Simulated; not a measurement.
# F₂H₅NSi₂: single points with varied inputs, part 2 of 2

Gaussian basis; the settings change from run to run. The steps go on from the part before.

## (6) B2PLYP/def2-TZVP

This run has the search for lower states set to off.

Contents of in.yaml:

```yaml
crystal:
  periodic: [false, false, false]
  atoms:
    - {symbol: N, position_ang: [-0.928750, 0.844003, -1.266831]}
    - {symbol: Si, position_ang: [-0.182697, -0.525336, -0.614889]}
    - {symbol: F, position_ang: [0.834091, -1.042829, -1.726667]}
    - {symbol: F, position_ang: [-1.177992, -1.752724, -0.379849]}
    - {symbol: Si, position_ang: [0.879972, -0.067772, 1.411877]}
    - {symbol: H, position_ang: [-1.537482, 1.429868, -0.720756]}
    - {symbol: H, position_ang: [-1.097836, 0.934533, -2.255919]}
    - {symbol: H, position_ang: [-0.080965, 0.637977, 2.303225]}
    - {symbol: H, position_ang: [1.321602, -1.322546, 2.072648]}
    - {symbol: H, position_ang: [2.053258, 0.813626, 1.180262]}
basis:
  gaussian: {orbitals: def2-TZVP}
hamiltonian: {xc: {name: B2PLYP}}
scf: {lower_state_search: off}
output: {forces: true}
```

On the command line:

```console
$ dft run in.yaml --threads 4 --pin off --events-out ev --progress --plain --max-ram 10444MiB
```

The program printed (excerpt; [...] marks lines left out):

```text
Functional definition: B2PLYP
  name "B2PLYP"
  cite "Grimme, J. Chem. Phys. 124, 034108 (2006) doi:10.1063/1.2148954"
  cite "Becke, Phys. Rev. A 38, 3098 (1988) doi:10.1103/PhysRevA.38.3098"
  cite "Lee, Yang & Parr, Phys. Rev. B 37, 785 (1988) doi:10.1103/PhysRevB.37.785"
[...]
1299 factors; integrals over basis functions are off by at most 1.3e-3 eV
[...]
mean field -22749.79987820 eV, -836.0397251555 hartree, gradient 2.3e-6 eV, S^2 0.000000; 0 other end points of the search recorded, 0 dependent functions left out
13 core orbitals not correlated: weight in the atoms' cores, before any rotation towards them, 1.000 or more for the frozen orbitals, at most 0.000 for the correlated occupied ones
reference -22749.80005067 eV, -836.0397314939 hartree; 16, 16 occupied and 168, 168 virtual orbitals, 1299 factors
second order -30.50522752 eV of doubles, -0.00000000 eV of singles
[...]
Atom 1 at    -0.182697    -0.525336    -0.614889 Å, force     0.047287     0.029117     0.089904 eV/Å
Atom 2 at     0.834091    -1.042829    -1.726667 Å, force     0.088697    -0.047187    -0.101924 eV/Å
Atom 3 at    -1.177992    -1.752724    -0.379849 Å, force    -0.084308    -0.102232     0.021564 eV/Å
Atom 4 at     0.879972    -0.067772     1.411877 Å, force     0.070025     0.032247     0.149821 eV/Å
Atom 5 at    -1.537482     1.429868    -0.720756 Å, force    -0.020976     0.024110    -0.003717 eV/Å
Atom 6 at    -1.097836     0.934533    -2.255919 Å, force    -0.012090     0.013106    -0.014498 eV/Å
Atom 7 at    -0.080965     0.637977     2.303225 Å, force     0.088907    -0.060781    -0.070096 eV/Å
Atom 8 at     1.321602    -1.322546     2.072648 Å, force    -0.036298     0.113941    -0.054719 eV/Å
Atom 9 at     2.053258     0.813626     1.180262 Å, force    -0.102168    -0.079582     0.024934 eV/Å
Dipole moment:    -0.195655     0.445295     0.042235 e Å
Checks for a lower state left out: starts, cluster_reference, orbital_swaps, neighbouring_geometries, increment
```

Run time: 9.5 s. Hardware: 4 threads of Arm Neoverse V1, shared host; peak memory 0.63 GiB.

Largest force 0.168 eV/Å, dipole 2.34 D.

## (7) PBE-QIDH/cc-pVDZ

Set apart from the defaults: charge -1, multiplicity 2.

Changes to in.yaml since step 6:

```diff
@@ -14,5 +14,5 @@
 basis:
-  gaussian: {orbitals: def2-TZVP}
-hamiltonian: {xc: {name: B2PLYP}}
-scf: {lower_state_search: off}
-output: {forces: true}
+  gaussian: {orbitals: cc-pVDZ}
+total_charge: -1
+magnetization: {spin_polarized: true, initial_magnetization: 1}
+hamiltonian: {xc: {name: PBE-QIDH}}
```

Launched as before.

The program printed (excerpt; [...] marks lines left out):

```text
Functional definition: PBE-QIDH
  name "PBE-QIDH"
  cite "Brémond, Sancho-García, Pérez-Jiménez & Adamo, J. Chem. Phys. 141, 031101 (2014) doi:10.1063/1.4890314"
  cite "Perdew, Burke & Ernzerhof, Phys. Rev. Lett. 77, 3865 (1996) doi:10.1103/PhysRevLett.77.3865"
[...]
974 factors; integrals over basis functions are off by at most 1.3e-3 eV
[...]
mean field -22733.44622940 eV, -835.4387396470 hartree, gradient 7.1e-6 eV, S^2 0.755497; 6 other end points of the search recorded, 0 dependent functions left out
13 core orbitals not correlated: weight in the atoms' cores, before any rotation towards them, 1.000 or more for the frozen orbitals, at most 0.000 for the correlated occupied ones
reference -22733.44624258 eV, -835.4387401314 hartree; 17, 16 occupied and 73, 74 virtual orbitals, 974 factors
second order -22.97681492 eV of doubles, -0.00000000 eV of singles
Total energy: -22741.10518088 eV, -835.7202009227 hartree
```

Run time: 7 s. Hardware: 4 threads of Arm Neoverse V1, shared host; peak memory 0.32 GiB.

⟨S²⟩ 0.755.

## (8) SPW92/def2-TZVP

This run has density fitting with def2-universal-jkfit, relativity set to scalar.

Changes to in.yaml since step 7:

```diff
@@ -14,5 +14,4 @@
 basis:
-  gaussian: {orbitals: cc-pVDZ}
-total_charge: -1
-magnetization: {spin_polarized: true, initial_magnetization: 1}
-hamiltonian: {xc: {name: PBE-QIDH}}
+  gaussian: {orbitals: def2-TZVP, fitting: {mean_field: def2-universal-jkfit}}
+hamiltonian: {xc: {name: SPW92}, pseudopotentials: {relativity: scalar}}
+output: {forces: true}
```

Launched as before.

The program printed (excerpt; [...] marks lines left out):

```text
Functional definition: SPW92
  name "SPW92"
  cite "Dirac, Proc. Camb. Phil. Soc. 26, 376 (1930) doi:10.1017/S0305004100016108"
  cite "Slater, Phys. Rev. 81, 385 (1951) doi:10.1103/PhysRev.81.385"
  cite "Perdew & Wang, Phys. Rev. B 45, 13244 (1992) doi:10.1103/PhysRevB.45.13244"
[...]
577 factors; integrals over basis functions are off by at most 1.6e0 eV
[...]
mean field -22692.83610406 eV, -833.9463450675 hartree, gradient 4.4e-5 eV, S^2 0.000000; 0 other end points of the search recorded, 0 dependent functions left out
[...]
reference -22692.83614525 eV, -833.9463465811 hartree; 29, 29 occupied and 168, 168 virtual orbitals, 577 factors
Total energy: -22692.83614525 eV, -833.9463465811 hartree
Relativity: scalar
Atom 0 at    -0.928750     0.844003    -1.266831 Å, force     0.417336    -0.468657     0.246783 eV/Å
Atom 1 at    -0.182697    -0.525336    -0.614889 Å, force     0.036785     0.164230     0.149417 eV/Å
Atom 2 at     0.834091    -1.042829    -1.726667 Å, force    -0.045087     0.021222     0.016265 eV/Å
Atom 3 at    -1.177992    -1.752724    -0.379849 Å, force     0.034908     0.021861    -0.008211 eV/Å
Atom 4 at     0.879972    -0.067772     1.411877 Å, force    -0.166635    -0.079540    -0.322875 eV/Å
Atom 5 at    -1.537482     1.429868    -0.720756 Å, force    -0.283766     0.288714     0.313500 eV/Å
Atom 6 at    -1.097836     0.934533    -2.255919 Å, force    -0.045698     0.025006    -0.508162 eV/Å
Atom 7 at    -0.080965     0.637977     2.303225 Å, force    -0.092661     0.065132     0.079438 eV/Å
Atom 8 at     1.321602    -1.322546     2.072648 Å, force     0.036178    -0.123515     0.063073 eV/Å
Atom 9 at     2.053258     0.813626     1.180262 Å, force     0.108640     0.085547    -0.029227 eV/Å
Dipole moment:    -0.201193     0.452823     0.034271 e Å
```

Wall time 1.1 s (4 threads of Arm Neoverse V1, shared host).

Largest force 0.674 eV/Å, dipole 2.39 D.

## (9) RPBE/6-31G

Options: charge +1, multiplicity 2, the search for lower states set to off.

Changes to in.yaml since step 8:

```diff
@@ -14,4 +14,7 @@
 basis:
-  gaussian: {orbitals: def2-TZVP, fitting: {mean_field: def2-universal-jkfit}}
-hamiltonian: {xc: {name: SPW92}, pseudopotentials: {relativity: scalar}}
+  gaussian: {orbitals: 6-31G}
+total_charge: 1
+magnetization: {spin_polarized: true, initial_magnetization: 1}
+hamiltonian: {xc: {name: RPBE}}
+scf: {lower_state_search: off}
 output: {forces: true}
```

The command is unchanged.

The program printed (excerpt; [...] marks lines left out):

```text
Functional definition: RPBE
  name "RPBE"
  cite "Hammer, Hansen & Nørskov, Phys. Rev. B 59, 7413 (1999) doi:10.1103/PhysRevB.59.7413"
  cite "Perdew, Burke & Ernzerhof, Phys. Rev. Lett. 77, 3865 (1996) doi:10.1103/PhysRevLett.77.3865"
[...]
722 factors; integrals over basis functions are off by at most 2.4e-4 eV
[...]
mean field -22746.98012260 eV, -835.9361010488 hartree, gradient 1.9e-6 eV, S^2 0.752030; 0 other end points of the search recorded, 0 dependent functions left out
[...]
reference -22746.98016317 eV, -835.9361025394 hartree; 29, 28 occupied and 34, 35 virtual orbitals, 722 factors
Total energy: -22746.98016317 eV, -835.9361025394 hartree
Atom 0 at    -0.928750     0.844003    -1.266831 Å, force    -1.892816     1.181852    -0.561918 eV/Å
Atom 1 at    -0.182697    -0.525336    -0.614889 Å, force     1.290163     0.689152     2.029417 eV/Å
Atom 2 at     0.834091    -1.042829    -1.726667 Å, force     2.618094    -1.023549    -2.689644 eV/Å
Atom 3 at    -1.177992    -1.752724    -0.379849 Å, force    -2.684210    -2.726194     0.866970 eV/Å
Atom 4 at     0.879972    -0.067772     1.411877 Å, force     1.039429     0.643458     1.566003 eV/Å
Atom 5 at    -1.537482     1.429868    -0.720756 Å, force    -0.399918     0.871284     0.483098 eV/Å
Atom 6 at    -1.097836     0.934533    -2.255919 Å, force     0.438311     0.574742    -1.080263 eV/Å
Atom 7 at    -0.080965     0.637977     2.303225 Å, force    -0.593001     0.213271    -0.040888 eV/Å
Atom 8 at     1.321602    -1.322546     2.072648 Å, force    -0.038137    -0.652432    -0.209021 eV/Å
Atom 9 at     2.053258     0.813626     1.180262 Å, force     0.222085     0.228417    -0.363754 eV/Å
Dipole moment:    -0.362235     1.023342     0.186855 e Å
Checks for a lower state left out: stability, starts, cluster_reference, orbital_swaps, neighbouring_geometries, increment
```

Wall time 1.1 s (4 threads of Arm Neoverse V1, shared host).

Largest force 3.923 eV/Å, ⟨S²⟩ 0.752.

## (10) wPBEh/6-31G

Options: multiplicity 3, density fitting with def2-universal-jkfit.

Changes to in.yaml since step 9:

```diff
@@ -14,7 +14,4 @@
 basis:
-  gaussian: {orbitals: 6-31G}
-total_charge: 1
-magnetization: {spin_polarized: true, initial_magnetization: 1}
-hamiltonian: {xc: {name: RPBE}}
-scf: {lower_state_search: off}
-output: {forces: true}
+  gaussian: {orbitals: 6-31G, fitting: {mean_field: def2-universal-jkfit}}
+magnetization: {spin_polarized: true, initial_magnetization: 2}
+hamiltonian: {xc: {name: wPBEh}}
```

Same command.

The program printed (excerpt; [...] marks lines left out):

```text
Functional definition: wPBEh
  name "wPBEh"
  cite "Heyd, Scuseria & Ernzerhof, J. Chem. Phys. 118, 8207 (2003) doi:10.1063/1.1564060"
  cite "Krukau, Vydrov, Izmaylov & Scuseria, J. Chem. Phys. 125, 224106 (2006) doi:10.1063/1.2404663"
  cite "Heyd & Scuseria, J. Chem. Phys. 120, 7274 (2004) doi:10.1063/1.1668634"
  cite "Ernzerhof & Perdew, J. Chem. Phys. 109, 3313 (1998) doi:10.1063/1.476928"
  cite "Perdew, Burke & Ernzerhof, Phys. Rev. Lett. 77, 3865 (1996) doi:10.1103/PhysRevLett.77.3865"
  parent pbe
[...]
577 factors; integrals over basis functions are off by at most 7.7e-2 eV
577 factors; integrals over basis functions are off by at most 1.8e-7 eV
[...]
mean field -22740.26466735 eV, -835.6893126201 hartree, gradient 4.5e-6 eV, S^2 2.006337; 6 other end points of the search recorded, 0 dependent functions left out
reference -22740.26471410 eV, -835.6893143383 hartree; 30, 28 occupied and 33, 35 virtual orbitals, 577 factors
Total energy: -22740.26471410 eV, -835.6893143383 hartree
```

It took 4.4 s on 4 threads of Arm Neoverse V1, shared host.

⟨S²⟩ 2.006.

## (11) The runs in one table

| level | charge | multiplicity | geometry | functions | energy (eV) | time |
| --- | --- | --- | --- | --- | --- | --- |
| r2SCAN50/6-31G | 0 | 1 | relaxed | 63 | -22752.594 | 1.7 s |
| wB97M-V/def2-SVP | 0 | 1 | relaxed | 103 | -22750.717 | 5.5 s |
| BLYP/def2-SVP | 1 | 2 | relaxed | 103 | -22742.751 | 4.2 s |
| wB97X-V/pcseg-2 | 1 | 2 | scaled | 228 | -22752.990 | 18 s |
| B2PLYP/def2-TZVP | 0 | 1 | relaxed | 197 | -22758.036 | 9.5 s |
| PBE-QIDH/cc-pVDZ | -1 | 2 | relaxed | 103 | -22741.105 | 7 s |
| SPW92/def2-TZVP | 0 | 1 | relaxed | 197 | -22692.836 | 1.1 s |
| RPBE/6-31G | 1 | 2 | relaxed | 63 | -22746.980 | 1.1 s |
| wPBEh/6-31G | 0 | 3 | relaxed | 63 | -22740.265 | 4.4 s |

## (12) Results

This closing draws on all 2 parts.

```
                                         quantity                  value
                                             runs                      9
                                         quickest      RPBE/6-31G, 1.1 s
                                          slowest  wB97X-V/pcseg-2, 18 s
spread of total energies, same state and geometry                65.2 eV
                  dipole, same state and geometry         2.34 to 3.19 D
```

Run time spans a factor of 16, from RPBE/6-31G to wB97X-V/pcseg-2. The jobs differ in tasks and options as well as level. Total energies at one charge and spin differ by 65 eV between levels, so only differences within one level mean anything. Some of these runs are scalar-relativistic and others not, which shifts the totals of all-electron atoms past neon by eV; core potentials, where a basis has them, take the core out of the total altogether. At the PBE0-D4/def2-TZVP geometry and in the same state, runs without warnings or point charges leave forces up to 3.59 eV/Å (r2SCAN50/6-31G). At that geometry and state the dipole changes by 36 % between the lowest and highest value.
